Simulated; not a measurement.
**C2H3FO2Zr: single points with varied inputs**

Aim: run C2H3FO2Zr under a spread of inputs, and see what each costs and gives.

Computed with an electronic-structure code, Gaussian basis. Level: the settings change from run to run.

## Step 1: The relaxed structure

An earlier PBE0-D4 in a triple-zeta def2 set relaxation fixed the geometry. Zr takes a core potential in def2 sets; no spin-orbit term is included.

9 atoms, charge 0, spin multiplicity 1.

Atoms are counted from 1 here; the program's logs count them from 0.

Bond lengths: C1–C2 1.215 Å, C1–H7 1.067 Å, C2–Zr3 2.203 Å, Zr3–O4 1.906 Å, Zr3–O5 1.905 Å, Zr3–F6 1.909 Å, O4–H8 0.953 Å, O5–H9 0.953 Å. Angles: C2–C1–H7 179.9°, C1–C2–Zr3 178.8°, C2–Zr3–O4 107.9°, C2–Zr3–O5 107.9°, C2–Zr3–F6 109.4°, O4–Zr3–O5 112.3°, O4–Zr3–F6 109.7°, O5–Zr3–F6 109.7°, Zr3–O4–H8 169.0°, Zr3–O5–H9 169.7°.

## Step 2: B97/def2-mTZVP

in.yaml

```yaml
crystal:
  periodic: [false, false, false]
  atoms:
    - {symbol: C, position_ang: [2.423932, -0.441687, -1.183098]}
    - {symbol: C, position_ang: [1.326690, -0.161583, -0.742964]}
    - {symbol: Zr, position_ang: [-0.667068, 0.377907, 0.022136]}
    - {symbol: O, position_ang: [-1.766950, -1.175984, -0.062238]}
    - {symbol: O, position_ang: [-0.456175, 1.017671, 1.804417]}
    - {symbol: F, position_ang: [-1.413983, 1.753350, -1.070359]}
    - {symbol: H, position_ang: [3.387367, -0.686366, -1.571109]}
    - {symbol: H, position_ang: [-2.354951, -1.913651, 0.070483]}
    - {symbol: H, position_ang: [-0.478862, 1.230342, 2.732722]}
basis:
  gaussian: {orbitals: def2-mTZVP}
hamiltonian: {xc: {name: B97}}
output: {forces: true}
```

Launch:

```bash
> dft run in.yaml --threads 4 --pin off --events-out ev --progress --plain --max-ram 10444MiB
```

Standard output:

```text
Functional definition: B97
  name "B97"
  cite "Becke, J. Chem. Phys. 107, 8554 (1997) doi:10.1063/1.475007"
  parameter cx = 0.1943
  parameter cx0 = 0.8094
  parameter cx1 = 0.5073
  parameter cx2 = 0.7481
  parameter css0 = 0.1737
  parameter css1 = 2.3487
  parameter css2 = -2.4868
  parameter cos0 = 0.9454
  parameter cos1 = 0.7471
  parameter cos2 = -4.5961
  exchange = spin_sum(e_x_unif_s*poly(b97_u_x, cx0, cx1, cx2)) + cx*exact_x
  correlation = spin_sum(e_c_pw_same_spin*poly(b97_u_same, css0, css1, css2))
      + integral(e_c_pw_opposite_spin*poly(b97_u_opposite, cos0, cos1, cos2))
1302 factors; their error is unknown
mean field evaluation 1: about -10199.3585 eV, gradient 1.0e2 eV
mean field evaluation 2: about -10107.4371 eV, gradient 2.4e2 eV
mean field evaluation 4: about -10217.2939 eV, gradient 2.2e1 eV
mean field evaluation 8: about -10218.3512 eV, gradient 2.3e-1 eV
mean field evaluation 16: about -10218.3755 eV, gradient 5.1e-4 eV
mean field -10218.37551335 eV, -375.5183738519 hartree, gradient 5.2e-5 eV, S^2 0.000000; 0 other end points of the search recorded, 0 dependent functions left out
the calculation of the forces begins
reference -10218.37556000 eV, -375.5183755661 hartree; 26, 26 occupied and 121, 121 virtual orbitals, 1302 factors
Total energy: -10218.37556000 eV, -375.5183755661 hartree
Atom 0 at     2.423932    -0.441687    -1.183098 Å, force     0.455089    -0.115603    -0.183210 eV/Å
Atom 1 at     1.326690    -0.161583    -0.742964 Å, force    -0.288473     0.075152     0.113417 eV/Å
Atom 2 at    -0.667068     0.377907     0.022136 Å, force     0.294730    -0.136235    -0.045646 eV/Å
Atom 3 at    -1.766950    -1.175984    -0.062238 Å, force    -0.102244    -0.229492    -0.173258 eV/Å
Atom 4 at    -0.456175     1.017671     1.804417 Å, force     0.146324     0.182501     0.189199 eV/Å
Atom 5 at    -1.413983     1.753350    -1.070359 Å, force    -0.237825     0.434821    -0.344930 eV/Å
Atom 6 at     3.387367    -0.686366    -1.571109 Å, force     0.015707    -0.005111    -0.005113 eV/Å
Atom 7 at    -2.354951    -1.913651     0.070483 Å, force    -0.226830    -0.247224     0.106294 eV/Å
Atom 8 at    -0.478862     1.230342     2.732722 Å, force    -0.056478     0.041192     0.343248 eV/Å
Dipole moment:    -0.146142    -0.340304     0.508863 e Å
```

Run time: 6 s. Hardware: 4 threads of Arm Neoverse V1, shared host; peak memory 0.44 GiB.

Largest force 0.604 eV/Å, dipole 3.02 D.

## Step 3: LC-wPBE/x2c-TZVPPall

Options: multiplicity 3, restricted open-shell orbitals, finite nuclei.

in.yaml, as its differences from that of step 2:

```diff
@@ -13,4 +13,4 @@
 basis:
-  gaussian: {orbitals: def2-mTZVP}
-hamiltonian: {xc: {name: B97}}
-output: {forces: true}
+  gaussian: {orbitals: x2c-TZVPPall, nuclear_model: gaussian}
+magnetization: {spin_polarized: false, initial_magnetization: 2}
+hamiltonian: {xc: {name: LC-wPBE}}
```

Launched as before.

Standard output:

```text
Functional definition: LC-wPBE
  name "LC-wPBE"
  cite "Vydrov & Scuseria, J. Chem. Phys. 125, 234109 (2006) doi:10.1063/1.2409292"
  cite "Heyd & Scuseria, J. Chem. Phys. 120, 7274 (2004) doi:10.1063/1.1668634"
  cite "Ernzerhof & Perdew, J. Chem. Phys. 109, 3313 (1998) doi:10.1063/1.476928"
  cite "Perdew, Burke & Ernzerhof, Phys. Rev. Lett. 77, 3865 (1996) doi:10.1103/PhysRevLett.77.3865"
  parent pbe
  parameter omega = 0.4/bohr
  exchange = pbe_x_sr(omega) + exact_x_lr(omega)
  correlation = pbe_c
1534 factors; their error is unknown
427 factors; integrals over basis functions are off by at most 4.1e-5 eV
mean field evaluation 1: about -106832.4847 eV, gradient 8.7e1 eV
mean field evaluation 2: about -106812.5205 eV, gradient 1.3e2 eV
mean field evaluation 4: about -106844.4195 eV, gradient 8.8e0 eV
mean field evaluation 8: about -106844.6125 eV, gradient 4.0e-1 eV
mean field evaluation 16: about -106832.4879 eV, gradient 8.7e1 eV
mean field evaluation 32: about -106845.0544 eV, gradient 2.5e-3 eV
mean field -106845.05442850 eV, -3926.4833280684 hartree, gradient 3.3e-6 eV, S^2 2.000000; 4 other end points of the search recorded, 0 dependent functions left out
reference -106845.05442851 eV, -3926.4833280689 hartree; 41, 39 occupied and 235, 237 virtual orbitals, 1534 factors
Total energy: -106845.05442851 eV, -3926.4833280689 hartree
Relativity: scalar
```

Run time: 49 s. Hardware: 4 threads of Arm Neoverse V1, shared host; peak memory 1.3 GiB.

## Step 4: SPW92/STO-3G

Options: multiplicity 3, coordinates scaled by 0.96, high accuracy.

in.yaml

```yaml
crystal:
  periodic: [false, false, false]
  atoms:
    - {symbol: C, position_ang: [2.326975, -0.424020, -1.135774]}
    - {symbol: C, position_ang: [1.273622, -0.155119, -0.713245]}
    - {symbol: Zr, position_ang: [-0.640386, 0.362791, 0.021251]}
    - {symbol: O, position_ang: [-1.696272, -1.128945, -0.059749]}
    - {symbol: O, position_ang: [-0.437928, 0.976964, 1.732240]}
    - {symbol: F, position_ang: [-1.357423, 1.683216, -1.027545]}
    - {symbol: H, position_ang: [3.251873, -0.658911, -1.508264]}
    - {symbol: H, position_ang: [-2.260753, -1.837105, 0.067663]}
    - {symbol: H, position_ang: [-0.459707, 1.181128, 2.623413]}
basis:
  gaussian: {orbitals: STO-3G}
magnetization: {spin_polarized: true, initial_magnetization: 2}
hamiltonian: {xc: {name: SPW92}}
accuracy: high
output: {forces: true}
```

The command is unchanged.

Standard output:

```text
Functional definition: SPW92
  name "SPW92"
  cite "Dirac, Proc. Camb. Phil. Soc. 26, 376 (1930) doi:10.1017/S0305004100016108"
  cite "Slater, Phys. Rev. 81, 385 (1951) doi:10.1103/PhysRev.81.385"
  cite "Perdew & Wang, Phys. Rev. B 45, 13244 (1992) doi:10.1103/PhysRevB.45.13244"
  exchange = slater_x
  correlation = pw_c
1151 factors; integrals over basis functions are off by at most 3.9e-9 eV
mean field evaluation 1: about -103987.7142 eV, gradient 3.5e1 eV
mean field evaluation 2: about -103964.9865 eV, gradient 5.7e1 eV
mean field evaluation 4: about -103990.5464 eV, gradient 2.5e1 eV
mean field evaluation 8: about -103995.8631 eV, gradient 7.8e0 eV
mean field evaluation 16: about -103993.5367 eV, gradient 1.6e1 eV
mean field evaluation 32: about -103996.4530 eV, gradient 4.4e-5 eV
mean field evaluation 64: about -103996.4513 eV, gradient 8.3e-2 eV
mean field evaluation 96: about -103993.7885 eV, gradient 4.0e0 eV
mean field evaluation 128: about -103996.4536 eV, gradient 2.5e-8 eV
mean field evaluation 160: about -103994.8205 eV, gradient 8.4e0 eV
mean field evaluation 192: about -103996.3501 eV, gradient 6.6e-1 eV
mean field evaluation 224: about -103996.2604 eV, gradient 1.6e0 eV
mean field -103996.45355404 eV, -3821.7991767828 hartree, gradient 2.5e-8 eV, S^2 2.001578; 20 other end points of the search recorded, 0 dependent functions left out
the calculation of the forces begins
reference -103996.45355688 eV, -3821.7991768874 hartree; 41, 39 occupied and 14, 16 virtual orbitals, 1151 factors
Total energy: -103996.45355688 eV, -3821.7991768874 hartree
Atom 0 at     2.326975    -0.424020    -1.135774 Å, force    13.026668    -3.341524    -5.250802 eV/Å
Atom 1 at     1.273622    -0.155119    -0.713245 Å, force   -15.454965     4.041316     6.095124 eV/Å
Atom 2 at    -0.640386     0.362791     0.021251 Å, force     1.925339    -1.771309    -2.159985 eV/Å
Atom 3 at    -1.696272    -1.128945    -0.059749 Å, force     2.930521     3.317239    -0.910919 eV/Å
Atom 4 at    -0.437928     0.976964     1.732240 Å, force     0.119550    -0.066157    -3.137743 eV/Å
Atom 5 at    -1.357423     1.683216    -1.027545 Å, force    -0.928205     2.162472    -1.331234 eV/Å
Atom 6 at     3.251873    -0.658911    -1.508264 Å, force     2.568255    -0.655234    -0.977750 eV/Å
Atom 7 at    -2.260753    -1.837105     0.067663 Å, force    -4.301532    -5.345212     0.864532 eV/Å
Atom 8 at    -0.459707     1.181128     2.623413 Å, force     0.114370     1.658407     6.808778 eV/Å
Dipole moment:    -0.399241    -0.149710     0.518519 e Å
```

It took 21 s on 4 threads of Arm Neoverse V1, shared host.

Largest force 17.098 eV/Å, dipole 3.22 D, ⟨S²⟩ 2.002.

## Step 5: PBE0-DH/ANO-RCC-VTZP

Options: high accuracy.

in.yaml

```yaml
crystal:
  periodic: [false, false, false]
  atoms:
    - {symbol: C, position_ang: [2.423932, -0.441687, -1.183098]}
    - {symbol: C, position_ang: [1.326690, -0.161583, -0.742964]}
    - {symbol: Zr, position_ang: [-0.667068, 0.377907, 0.022136]}
    - {symbol: O, position_ang: [-1.766950, -1.175984, -0.062238]}
    - {symbol: O, position_ang: [-0.456175, 1.017671, 1.804417]}
    - {symbol: F, position_ang: [-1.413983, 1.753350, -1.070359]}
    - {symbol: H, position_ang: [3.387367, -0.686366, -1.571109]}
    - {symbol: H, position_ang: [-2.354951, -1.913651, 0.070483]}
    - {symbol: H, position_ang: [-0.478862, 1.230342, 2.732722]}
basis:
  gaussian: {orbitals: ANO-RCC-VTZP}
hamiltonian: {xc: {name: PBE0-DH}}
accuracy: high
output: {forces: true}
```

Launched as before.

Standard output:

```text
Functional definition: PBE0-DH
  name "PBE0-DH"
  cite "Brémond & Adamo, J. Chem. Phys. 135, 024106 (2011) doi:10.1063/1.3604569"
  cite "Perdew, Burke & Ernzerhof, Phys. Rev. Lett. 77, 3865 (1996) doi:10.1103/PhysRevLett.77.3865"
  parameter a = 1/2
  parameter c = 1/8
  exchange = (1 - a)*pbe_x + a*exact_x
  correlation = (1 - c)*pbe_c + c*(mp2_os + mp2_ss)
4791 factors; integrals over basis functions are off by at most 4.3e-9 eV
mean field evaluation 1: about -106823.6123 eV, gradient 8.8e1 eV
mean field evaluation 2: about -106824.0188 eV, gradient 8.7e1 eV
mean field evaluation 4: about -106836.4055 eV, gradient 1.5e1 eV
mean field evaluation 8: about -106836.8641 eV, gradient 2.3e-1 eV
mean field evaluation 16: about -106836.9175 eV, gradient 3.4e-4 eV
mean field -106836.91748386 eV, -3926.1843008683 hartree, gradient 6.0e-8 eV, S^2 0.000000; 0 other end points of the search recorded, 0 dependent functions left out
19 core orbitals not correlated: weight in the atoms' cores, before any rotation towards them, 1.000 or more for the frozen orbitals, at most 0.000 for the correlated occupied ones
reference -106836.91748796 eV, -3926.1843010188 hartree; 21, 21 occupied and 220, 220 virtual orbitals, 4791 factors
second order -47.96557907 eV of doubles, -0.00000000 eV of singles
the calculation of the forces begins
Total energy: -106842.91318534 eV, -3926.4046388336 hartree
Relativity: scalar
Atom 0 at     2.423932    -0.441687    -1.183098 Å, force    -0.030997     0.010059     0.009771 eV/Å
Atom 1 at     1.326690    -0.161583    -0.742964 Å, force     0.107408    -0.026672    -0.044064 eV/Å
Atom 2 at    -0.667068     0.377907     0.022136 Å, force    -0.196148     0.071125     0.053960 eV/Å
Atom 3 at    -1.766950    -1.175984    -0.062238 Å, force    -0.002326     0.032399     0.057034 eV/Å
Atom 4 at    -0.456175     1.017671     1.804417 Å, force    -0.046071    -0.039074    -0.007583 eV/Å
Atom 5 at    -1.413983     1.753350    -1.070359 Å, force     0.126447    -0.239128     0.192065 eV/Å
Atom 6 at     3.387367    -0.686366    -1.571109 Å, force    -0.140231     0.034477     0.057762 eV/Å
Atom 7 at    -2.354951    -1.913651     0.070483 Å, force     0.175688     0.220924    -0.040083 eV/Å
Atom 8 at    -0.478862     1.230342     2.732722 Å, force     0.006230    -0.064110    -0.278861 eV/Å
Dipole moment:    -0.143828    -0.332185     0.497858 e Å
```

Run time: 7.6 min. Hardware: 4 threads of Arm Neoverse V1, shared host; peak memory 3.1 GiB.

Largest force 0.332 eV/Å, dipole 2.96 D.

(Continued in part 2 of 2.)
